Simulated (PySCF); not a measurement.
# Ir, Ir⁺, Ir²⁺, Ir³⁺: ionisation energies in aug-cc-pwCVDZ-PP with ECP60

Aim: the ionisation energy of iridium from differences of total energies, at each level of theory, and how far each lands from the tabulated value where there is one.

Method: unrestricted determinants in a Gaussian basis, no spin-orbit coupling in the energies. Code: PySCF 2.14.0.

### 1 Starting point

| Property | Result |
| --- | --- |
| Element | iridium (Z = 77) |
| Basis | aug-cc-pwCVDZ-PP with ECP60MDF |
| Hamiltonian | a scalar-relativistic core potential |
| State 1 | Ir: [Xe] 4f14 5d7 6s2, high-spin 4F determinant |
| State 2 | Ir⁺: [Xe] 4f14 5d7 6s1, high-spin 5F determinant |
| State 3 | Ir²⁺: [Xe] 4f14 5d7, high-spin 4F determinant |
| State 4 | Ir³⁺: [Xe] 4f14 5d6, high-spin 5D determinant |
| Methods | UHF, LDA, PBE, PBE0, r2SCAN, r2SCANh, BHandHLYP, BLYP, wB97X, MP2 |
| Core shells frozen in the correlated runs | valence: 5s2 5p6; valence and next inner shell: nothing (for Ir) |

The outer shells:

Ir [Xe] 4f14 5d7 6s2
```
[Xe] core
4f [↑↓][↑↓][↑↓][↑↓][↑↓][↑↓][↑↓]
5d [↑↓][↑↓][↑ ][↑ ][↑ ]
6s [↑↓]
```

Ir+ [Xe] 4f14 5d7 6s1
```
[Xe] core
4f [↑↓][↑↓][↑↓][↑↓][↑↓][↑↓][↑↓]
5d [↑↓][↑↓][↑ ][↑ ][↑ ]
6s [↑ ]
```

Ir2+ [Xe] 4f14 5d7
```
[Xe] core
4f [↑↓][↑↓][↑↓][↑↓][↑↓][↑↓][↑↓]
5d [↑↓][↑↓][↑ ][↑ ][↑ ]
```

Ir3+ [Xe] 4f14 5d6
```
[Xe] core
4f [↑↓][↑↓][↑↓][↑↓][↑↓][↑↓][↑↓]
5d [↑↓][↑ ][↑ ][↑ ][↑ ]
```

The runs were made by one driver on top of PySCF. The scripts below sum up each run's settings (the driver also hands on starting orbitals that pick excited configurations, and frozen orbitals as a list rather than a count), and the logs come from the driver's own runs. The driver starts from symmetry-adapted Hartree-Fock orbitals, holds the occupation by maximum overlap and uses a logarithmic radial grid for functionals, so a plain start would take other cycles.

It was started by

```sh
OMP_NUM_THREADS=1 python atomrun2.py TASK.json OUT
```

The integrals over 70 functions and the set-up took 0.22 s of CPU time.

### 2 Ir: the ladder of methods

**UHF**

The input, input.py:

```python
from pyscf import gto, scf, dft, mp, cc
import basis_set_exchange as bse
txt = bse.get_basis("aug-cc-pwCVDZ-PP", elements=["Ir"], fmt="nwchem", header=False)
cut = txt.index("\nECP")
mol = gto.M(atom="Ir 0 0 0", charge=0, spin=3, symmetry="D2h",
            basis=gto.basis.parse(txt[:cut]),
            ecp={"Ir": gto.basis.parse_ecp(txt[cut:])})
mf = scf.UHF(mol)
mf.irrep_nelec = {'Ag': (4, 3), 'B1g': (1, 1), 'B2g': (1, 0), 'B3g': (1, 0), 'B1u': (1, 1), 'B2u': (1, 1), 'B3u': (1, 1)}
mf.kernel()
```

Output:

```text
damping factor = 0
level_shift factor = 0
DIIS = <class 'pyscf.scf.diis.CDIIS'>
diis_start_cycle = 1
diis_space = 10
diis_damp = 0
SCF conv_tol = 1e-09
SCF conv_tol_grad = None
number electrons alpha = 10  beta = 7
cycle= 1 E= -103.623647953876  delta_E= -0.00576  |g|= 0.0254  |ddm|= 0.0354
cycle= 2 E= -103.623827499574  delta_E= -0.00018  |g|= 0.00525  |ddm|= 0.00724
cycle= 3 E= -103.623839381618  delta_E= -1.19e-05  |g|= 0.00103  |ddm|= 0.00395
cycle= 4 E= -103.623840258556  delta_E= -8.77e-07  |g|= 0.000462  |ddm|= 0.00114
cycle= 5 E= -103.623840507172  delta_E= -2.49e-07  |g|= 3.99e-05  |ddm|= 0.000898
cycle= 6 E= -103.623840509201  delta_E= -2.03e-09  |g|= 6.2e-06  |ddm|= 0.00011
cycle= 7 E= -103.623840509281  delta_E= -8.06e-11  |g|= 9.66e-07  |ddm|= 2.64e-05
converged SCF energy = -103.623840509281  <S^2> = 3.7689227  2S+1 = 4.0094502
```

It took 0.49 s on 1 thread of Neoverse-V2, shared host, the integrals not counted.

Orbital energies by shell (radii are means over both spins):

```tsv
shell	electrons	mean orbital energy (eV)	spread (eV)	rms radius (bohr)
5s α	1	-117.04	0	1.06
5s β	1	-112.77	0	1.06
5p α	3	-70.080	0	1.23
5p β	3	-64.116	0	1.23
5d α	5	-13.999	1.013	1.83
5d β	2	-11.480	0	1.83
6s α	1	-8.907	0	3.34
6s β	1	-7.303	0	3.34
```

⟨S²⟩ = 3.769, ⟨L²⟩ = 12.04.

Energies and moments cover only the electrons outside the core potential. Spin-orbit coupling, absent here, splits the open shell strongly.

**LDA**

input.py, as changed from the run before:

```diff
@@ -7,3 +7,3 @@
             ecp={"Ir": gto.basis.parse_ecp(txt[cut:])})
-mf = scf.UHF(mol)
+mf = dft.UKS(mol, xc="LDA,VWN")
 mf.irrep_nelec = {'Ag': (4, 3), 'B1g': (1, 1), 'B2g': (1, 0), 'B3g': (1, 0), 'B1u': (1, 1), 'B2u': (1, 1), 'B3u': (1, 1)}
```

Output:

```text
damping factor = 0
level_shift factor = 0
DIIS = <class 'pyscf.scf.diis.CDIIS'>
diis_start_cycle = 1
diis_space = 10
diis_damp = 0
SCF conv_tol = 1e-09
SCF conv_tol_grad = None
number electrons alpha = 10  beta = 7
XC functionals = LDA,VWN
    P. A. M. Dirac.,  Math. Proc. Cambridge Philos. Soc. 26, 376 (1930)
    F. Bloch.,  Z. Phys. 57, 545 (1929)
    S. H. Vosko, L. Wilk, and M. Nusair.,  Can. J. Phys. 58, 1200 (1980)
cycle= 1 E= -104.223388089165  delta_E= -0.0143  |g|= 0.0761  |ddm|= 0.339
cycle= 2 E= -104.222152670992  delta_E= 0.00124  |g|= 0.0944  |ddm|= 0.145
cycle= 3 E= -104.225505870917  delta_E= -0.00335  |g|= 0.000528  |ddm|= 0.0827
cycle= 4 E= -104.225506033982  delta_E= -1.63e-07  |g|= 0.000157  |ddm|= 0.000992
cycle= 5 E= -104.225506047207  delta_E= -1.32e-08  |g|= 7.09e-06  |ddm|= 0.000191
cycle= 6 E= -104.225506047234  delta_E= -2.64e-11  |g|= 8.84e-08  |ddm|= 1.08e-05
converged SCF energy = -104.225506047234  <S^2> = 3.754932  2S+1 = 4.0024652
```

It took 0.65 s on 1 thread of Neoverse-V2, shared host, the integrals not counted.

**PBE**

input.py, as changed from the run before:

```diff
@@ -7,3 +7,3 @@
             ecp={"Ir": gto.basis.parse_ecp(txt[cut:])})
-mf = dft.UKS(mol, xc="LDA,VWN")
+mf = dft.UKS(mol, xc="PBE")
 mf.irrep_nelec = {'Ag': (4, 3), 'B1g': (1, 1), 'B2g': (1, 0), 'B3g': (1, 0), 'B1u': (1, 1), 'B2u': (1, 1), 'B3u': (1, 1)}
```

Output:

```text
damping factor = 0
level_shift factor = 0
DIIS = <class 'pyscf.scf.diis.CDIIS'>
diis_start_cycle = 1
diis_space = 10
diis_damp = 0
SCF conv_tol = 1e-09
SCF conv_tol_grad = None
number electrons alpha = 10  beta = 7
XC functionals = PBE
    J. P. Perdew, K. Burke, and M. Ernzerhof.,  Phys. Rev. Lett. 77, 3865 (1996)
    J. P. Perdew, K. Burke, and M. Ernzerhof.,  Phys. Rev. Lett. 78, 1396 (1997)
    J. P. Perdew, K. Burke, and M. Ernzerhof.,  Phys. Rev. Lett. 77, 3865 (1996)
    J. P. Perdew, K. Burke, and M. Ernzerhof.,  Phys. Rev. Lett. 78, 1396 (1997)
cycle= 1 E= -104.440715343588  delta_E= -0.0132  |g|= 0.0253  |ddm|= 0.333
cycle= 2 E= -104.440583948347  delta_E= 0.000131  |g|= 0.0316  |ddm|= 0.0522
cycle= 3 E= -104.440965913472  delta_E= -0.000382  |g|= 0.000237  |ddm|= 0.0279
cycle= 4 E= -104.440965965476  delta_E= -5.2e-08  |g|= 3.38e-05  |ddm|= 0.000656
cycle= 5 E= -104.440965966188  delta_E= -7.12e-10  |g|= 1.36e-05  |ddm|= 6.68e-05
converged SCF energy = -104.440965966188  <S^2> = 3.7557322  2S+1 = 4.0028651
```

Time after the integrals: 0.81 s (1 thread of Neoverse-V2, shared host).

**PBE0**

input.py, as changed from the run before:

```diff
@@ -7,3 +7,3 @@
             ecp={"Ir": gto.basis.parse_ecp(txt[cut:])})
-mf = dft.UKS(mol, xc="PBE")
+mf = dft.UKS(mol, xc="PBE0")
 mf.irrep_nelec = {'Ag': (4, 3), 'B1g': (1, 1), 'B2g': (1, 0), 'B3g': (1, 0), 'B1u': (1, 1), 'B2u': (1, 1), 'B3u': (1, 1)}
```

Output:

```text
damping factor = 0
level_shift factor = 0
DIIS = <class 'pyscf.scf.diis.CDIIS'>
diis_start_cycle = 1
diis_space = 10
diis_damp = 0
SCF conv_tol = 1e-09
SCF conv_tol_grad = None
number electrons alpha = 10  beta = 7
XC functionals = PBE0
    C. Adamo and V. Barone.,  J. Chem. Phys. 110, 6158 (1999)
    M. Ernzerhof and G. E. Scuseria.,  J. Chem. Phys. 110, 5029 (1999)
cycle= 1 E= -104.397126837859  delta_E= -0.00864  |g|= 0.0116  |ddm|= 0.24
cycle= 2 E= -104.397247012505  delta_E= -0.00012  |g|= 0.00399  |ddm|= 0.0369
cycle= 3 E= -104.397253174144  delta_E= -6.16e-06  |g|= 0.00275  |ddm|= 0.0058
cycle= 4 E= -104.397255978417  delta_E= -2.8e-06  |g|= 6.31e-05  |ddm|= 0.00333
cycle= 5 E= -104.397255986737  delta_E= -8.32e-09  |g|= 6.75e-06  |ddm|= 0.00026
cycle= 6 E= -104.397255986781  delta_E= -4.39e-11  |g|= 2.59e-07  |ddm|= 1.86e-05
converged SCF energy = -104.397255986781  <S^2> = 3.7570665  2S+1 = 4.0035317
```

Time after the integrals: 1.1 s (1 thread of Neoverse-V2, shared host).

**r2SCAN**

input.py, as changed from the run before:

```diff
@@ -7,3 +7,3 @@
             ecp={"Ir": gto.basis.parse_ecp(txt[cut:])})
-mf = dft.UKS(mol, xc="PBE0")
+mf = dft.UKS(mol, xc="R2SCAN")
 mf.irrep_nelec = {'Ag': (4, 3), 'B1g': (1, 1), 'B2g': (1, 0), 'B3g': (1, 0), 'B1u': (1, 1), 'B2u': (1, 1), 'B3u': (1, 1)}
```

Output:

```text
damping factor = 0
level_shift factor = 0
DIIS = <class 'pyscf.scf.diis.CDIIS'>
diis_start_cycle = 1
diis_space = 10
diis_damp = 0
SCF conv_tol = 1e-09
SCF conv_tol_grad = None
number electrons alpha = 10  beta = 7
XC functionals = R2SCAN
    J. W. Furness, A. D. Kaplan, J. Ning, J. P. Perdew, and J. Sun.,  J. Phys. Chem. Lett. 11, 8208-8215 (2020)
    J. W. Furness, A. D. Kaplan, J. Ning, J. P. Perdew, and J. Sun.,  J. Phys. Chem. Lett. 11, 9248-9248 (2020)
    J. W. Furness, A. D. Kaplan, J. Ning, J. P. Perdew, and J. Sun.,  J. Phys. Chem. Lett. 11, 8208-8215 (2020)
    J. W. Furness, A. D. Kaplan, J. Ning, J. P. Perdew, and J. Sun.,  J. Phys. Chem. Lett. 11, 9248-9248 (2020)
cycle= 1 E= -104.451056093537  delta_E= -0.0108  |g|= 0.0114  |ddm|= 0.279
cycle= 2 E= -104.45113623981  delta_E= -8.01e-05  |g|= 0.0108  |ddm|= 0.0429
cycle= 3 E= -104.451181921849  delta_E= -4.57e-05  |g|= 0.00142  |ddm|= 0.0106
cycle= 4 E= -104.451183324992  delta_E= -1.4e-06  |g|= 0.000221  |ddm|= 0.00401
cycle= 5 E= -104.451183357857  delta_E= -3.29e-08  |g|= 3.38e-05  |ddm|= 0.000402
cycle= 6 E= -104.45118335905  delta_E= -1.19e-09  |g|= 1.68e-06  |ddm|= 0.000138
cycle= 7 E= -104.451183359052  delta_E= -2.02e-12  |g|= 8.5e-08  |ddm|= 6.86e-06
converged SCF energy = -104.451183359052  <S^2> = 3.7630523  2S+1 = 4.0065208
```

Time after the integrals: 2.7 s (1 thread of Neoverse-V2, shared host).

**r2SCANh**

input.py, as changed from the run before:

```diff
@@ -7,3 +7,3 @@
             ecp={"Ir": gto.basis.parse_ecp(txt[cut:])})
-mf = dft.UKS(mol, xc="R2SCAN")
+mf = dft.UKS(mol, xc="HYB_MGGA_XC_R2SCANH")
 mf.irrep_nelec = {'Ag': (4, 3), 'B1g': (1, 1), 'B2g': (1, 0), 'B3g': (1, 0), 'B1u': (1, 1), 'B2u': (1, 1), 'B3u': (1, 1)}
```

Output:

```text
damping factor = 0
level_shift factor = 0
DIIS = <class 'pyscf.scf.diis.CDIIS'>
diis_start_cycle = 1
diis_space = 10
diis_damp = 0
SCF conv_tol = 1e-09
SCF conv_tol_grad = None
number electrons alpha = 10  beta = 7
XC functionals = HYB_MGGA_XC_R2SCANH
    M. Bursch, H. Neugebauer, S. Ehlert, and S. Grimme.,  J. Chem. Phys. 156, 134105 (2022)
cycle= 1 E= -104.429773573231  delta_E= -0.00945  |g|= 0.00971  |ddm|= 0.249
cycle= 2 E= -104.429900124705  delta_E= -0.000127  |g|= 0.00485  |ddm|= 0.0408
cycle= 3 E= -104.429910499979  delta_E= -1.04e-05  |g|= 0.00265  |ddm|= 0.00767
cycle= 4 E= -104.429913612678  delta_E= -3.11e-06  |g|= 0.000119  |ddm|= 0.00408
cycle= 5 E= -104.429913641384  delta_E= -2.87e-08  |g|= 2.98e-05  |ddm|= 0.000581
cycle= 6 E= -104.429913642505  delta_E= -1.12e-09  |g|= 3.23e-06  |ddm|= 0.000136
cycle= 7 E= -104.429913642511  delta_E= -6.1e-12  |g|= 1.63e-07  |ddm|= 8.65e-06
converged SCF energy = -104.429913642511  <S^2> = 3.7628502  2S+1 = 4.0064199
```

Time after the integrals: 2.9 s (1 thread of Neoverse-V2, shared host).

**BHandHLYP**

input.py, as changed from the run before:

```diff
@@ -7,3 +7,3 @@
             ecp={"Ir": gto.basis.parse_ecp(txt[cut:])})
-mf = dft.UKS(mol, xc="HYB_MGGA_XC_R2SCANH")
+mf = dft.UKS(mol, xc="BHANDHLYP")
 mf.irrep_nelec = {'Ag': (4, 3), 'B1g': (1, 1), 'B2g': (1, 0), 'B3g': (1, 0), 'B1u': (1, 1), 'B2u': (1, 1), 'B3u': (1, 1)}
```

Output:

```text
damping factor = 0
level_shift factor = 0
DIIS = <class 'pyscf.scf.diis.CDIIS'>
diis_start_cycle = 1
diis_space = 10
diis_damp = 0
SCF conv_tol = 1e-09
SCF conv_tol_grad = None
number electrons alpha = 10  beta = 7
XC functionals = BHANDHLYP
    A. D. Becke.,  J. Chem. Phys. 98, 1372 (1993)
    Defined through Gaussian implementation.
cycle= 1 E= -104.28467217547  delta_E= -0.00571  |g|= 0.0145  |ddm|= 0.169
cycle= 2 E= -104.284856792828  delta_E= -0.000185  |g|= 0.0061  |ddm|= 0.0298
cycle= 3 E= -104.284872787478  delta_E= -1.6e-05  |g|= 0.00269  |ddm|= 0.0113
cycle= 4 E= -104.284876596435  delta_E= -3.81e-06  |g|= 0.000174  |ddm|= 0.00344
cycle= 5 E= -104.284876649383  delta_E= -5.29e-08  |g|= 1.54e-05  |ddm|= 0.000711
cycle= 6 E= -104.284876649674  delta_E= -2.91e-10  |g|= 1.27e-06  |ddm|= 5.49e-05
converged SCF energy = -104.284876649674  <S^2> = 3.757072  2S+1 = 4.0035345
```

Time after the integrals: 1.1 s (1 thread of Neoverse-V2, shared host).

**BLYP**

input.py, as changed from the run before:

```diff
@@ -7,3 +7,3 @@
             ecp={"Ir": gto.basis.parse_ecp(txt[cut:])})
-mf = dft.UKS(mol, xc="BHANDHLYP")
+mf = dft.UKS(mol, xc="BLYP")
 mf.irrep_nelec = {'Ag': (4, 3), 'B1g': (1, 1), 'B2g': (1, 0), 'B3g': (1, 0), 'B1u': (1, 1), 'B2u': (1, 1), 'B3u': (1, 1)}
```

Output:

```text
damping factor = 0
level_shift factor = 0
DIIS = <class 'pyscf.scf.diis.CDIIS'>
diis_start_cycle = 1
diis_space = 10
diis_damp = 0
SCF conv_tol = 1e-09
SCF conv_tol_grad = None
number electrons alpha = 10  beta = 7
XC functionals = BLYP
    A. D. Becke.,  Phys. Rev. A 38, 3098 (1988)
    C. Lee, W. Yang, and R. G. Parr.,  Phys. Rev. B 37, 785 (1988)
    B. Miehlich, A. Savin, H. Stoll, and H. Preuss.,  Chem. Phys. Lett. 157, 200 (1989)
cycle= 1 E= -104.398063018104  delta_E= -0.0138  |g|= 0.0239  |ddm|= 0.352
cycle= 2 E= -104.397908785689  delta_E= 0.000154  |g|= 0.0322  |ddm|= 0.0498
cycle= 3 E= -104.398317492438  delta_E= -0.000409  |g|= 0.000818  |ddm|= 0.0277
cycle= 4 E= -104.398317828093  delta_E= -3.36e-07  |g|= 0.000103  |ddm|= 0.00101
cycle= 5 E= -104.398317833871  delta_E= -5.78e-09  |g|= 9.58e-06  |ddm|= 0.000147
cycle= 6 E= -104.398317833932  delta_E= -6.14e-11  |g|= 2.87e-07  |ddm|= 1.53e-05
converged SCF energy = -104.398317833932  <S^2> = 3.7548087  2S+1 = 4.0024036
```

It took 0.96 s on 1 thread of Neoverse-V2, shared host, the integrals not counted.

**wB97X**

input.py, as changed from the run before:

```diff
@@ -7,3 +7,3 @@
             ecp={"Ir": gto.basis.parse_ecp(txt[cut:])})
-mf = dft.UKS(mol, xc="BLYP")
+mf = dft.UKS(mol, xc="WB97X")
 mf.irrep_nelec = {'Ag': (4, 3), 'B1g': (1, 1), 'B2g': (1, 0), 'B3g': (1, 0), 'B1u': (1, 1), 'B2u': (1, 1), 'B3u': (1, 1)}
```

Output:

```text
damping factor = 0
level_shift factor = 0
DIIS = <class 'pyscf.scf.diis.CDIIS'>
diis_start_cycle = 1
diis_space = 10
diis_damp = 0
SCF conv_tol = 1e-09
SCF conv_tol_grad = None
number electrons alpha = 10  beta = 7
XC functionals = WB97X
    J.-D. Chai and M. Head-Gordon.,  J. Chem. Phys. 128, 084106 (2008)
cycle= 1 E= -104.411590443357  delta_E= -0.00775  |g|= 0.0196  |ddm|= 0.236
cycle= 2 E= -104.412139224487  delta_E= -0.000549  |g|= 0.00921  |ddm|= 0.0465
cycle= 3 E= -104.412208567702  delta_E= -6.93e-05  |g|= 0.00368  |ddm|= 0.0195
cycle= 4 E= -104.412225157488  delta_E= -1.66e-05  |g|= 0.00038  |ddm|= 0.00993
cycle= 5 E= -104.412225577283  delta_E= -4.2e-07  |g|= 3.5e-05  |ddm|= 0.00234
cycle= 6 E= -104.41222558056  delta_E= -3.28e-09  |g|= 5.02e-06  |ddm|= 0.000317
cycle= 7 E= -104.412225580608  delta_E= -4.84e-11  |g|= 1.02e-06  |ddm|= 2.81e-05
converged SCF energy = -104.412225580608  <S^2> = 3.7548203  2S+1 = 4.0024094
```

It took 1.6 s on 1 thread of Neoverse-V2, shared host, the integrals not counted.

### 3 Ir, continued

**MP2 (valence)**

input.py: that of step 2 with these lines changed.

```diff
@@ -7,4 +7,5 @@
             ecp={"Ir": gto.basis.parse_ecp(txt[cut:])})
-mf = dft.UKS(mol, xc="WB97X")
+mf = scf.UHF(mol)
 mf.irrep_nelec = {'Ag': (4, 3), 'B1g': (1, 1), 'B2g': (1, 0), 'B3g': (1, 0), 'B1u': (1, 1), 'B2u': (1, 1), 'B3u': (1, 1)}
 mf.kernel()
+mp.UMP2(mf, frozen=4).kernel()
```

The driver printed no log here.

Time after the integrals: 0.15 s (1 thread of Neoverse-V2, shared host).

With 9 electrons correlated, the MP2 correlation energy is -0.22455 hartree (-0.08291 same spin, -0.14165 opposite spin); the SCS form gives -0.19761. Largest pairs of shells: 5d-5d -0.1323, 5d-6s -0.0736, 6s-6s -0.0186.

**MP2 (valence and next inner shell)**

input.py, as changed from the run before:

```diff
@@ -10,2 +10,2 @@
 mf.kernel()
-mp.UMP2(mf, frozen=4).kernel()
+mp.UMP2(mf, frozen=0).kernel()
```

No log was kept for this step.

It took 0.23 s on 1 thread of Neoverse-V2, shared host, the integrals not counted.

With 17 electrons correlated, the MP2 correlation energy is -0.46922 hartree (-0.15297 same spin, -0.31625 opposite spin); the SCS form gives -0.43049. Largest pairs of shells: 5d-5d -0.1323, 5p-5d -0.1283, 5d-6s -0.0736, 5p-5p -0.0553, 5s-5p -0.0235.

Radial density 4πr²ρ of Ir at UHF, the electrons outside the core potential:

```tsv
r (bohr)	density	spin density
0.127	5.02e-05	0.000
0.213	0.000765	0.000
0.359	0.0660	0.004
0.604	3.63	0.196
1.02	14.1	1.794
1.71	6.27	1.799
2.87	1.54	0.313
4.83	0.207	-0.028
8.13	0.00525	-0.002
```

[end of part 1 of 4]
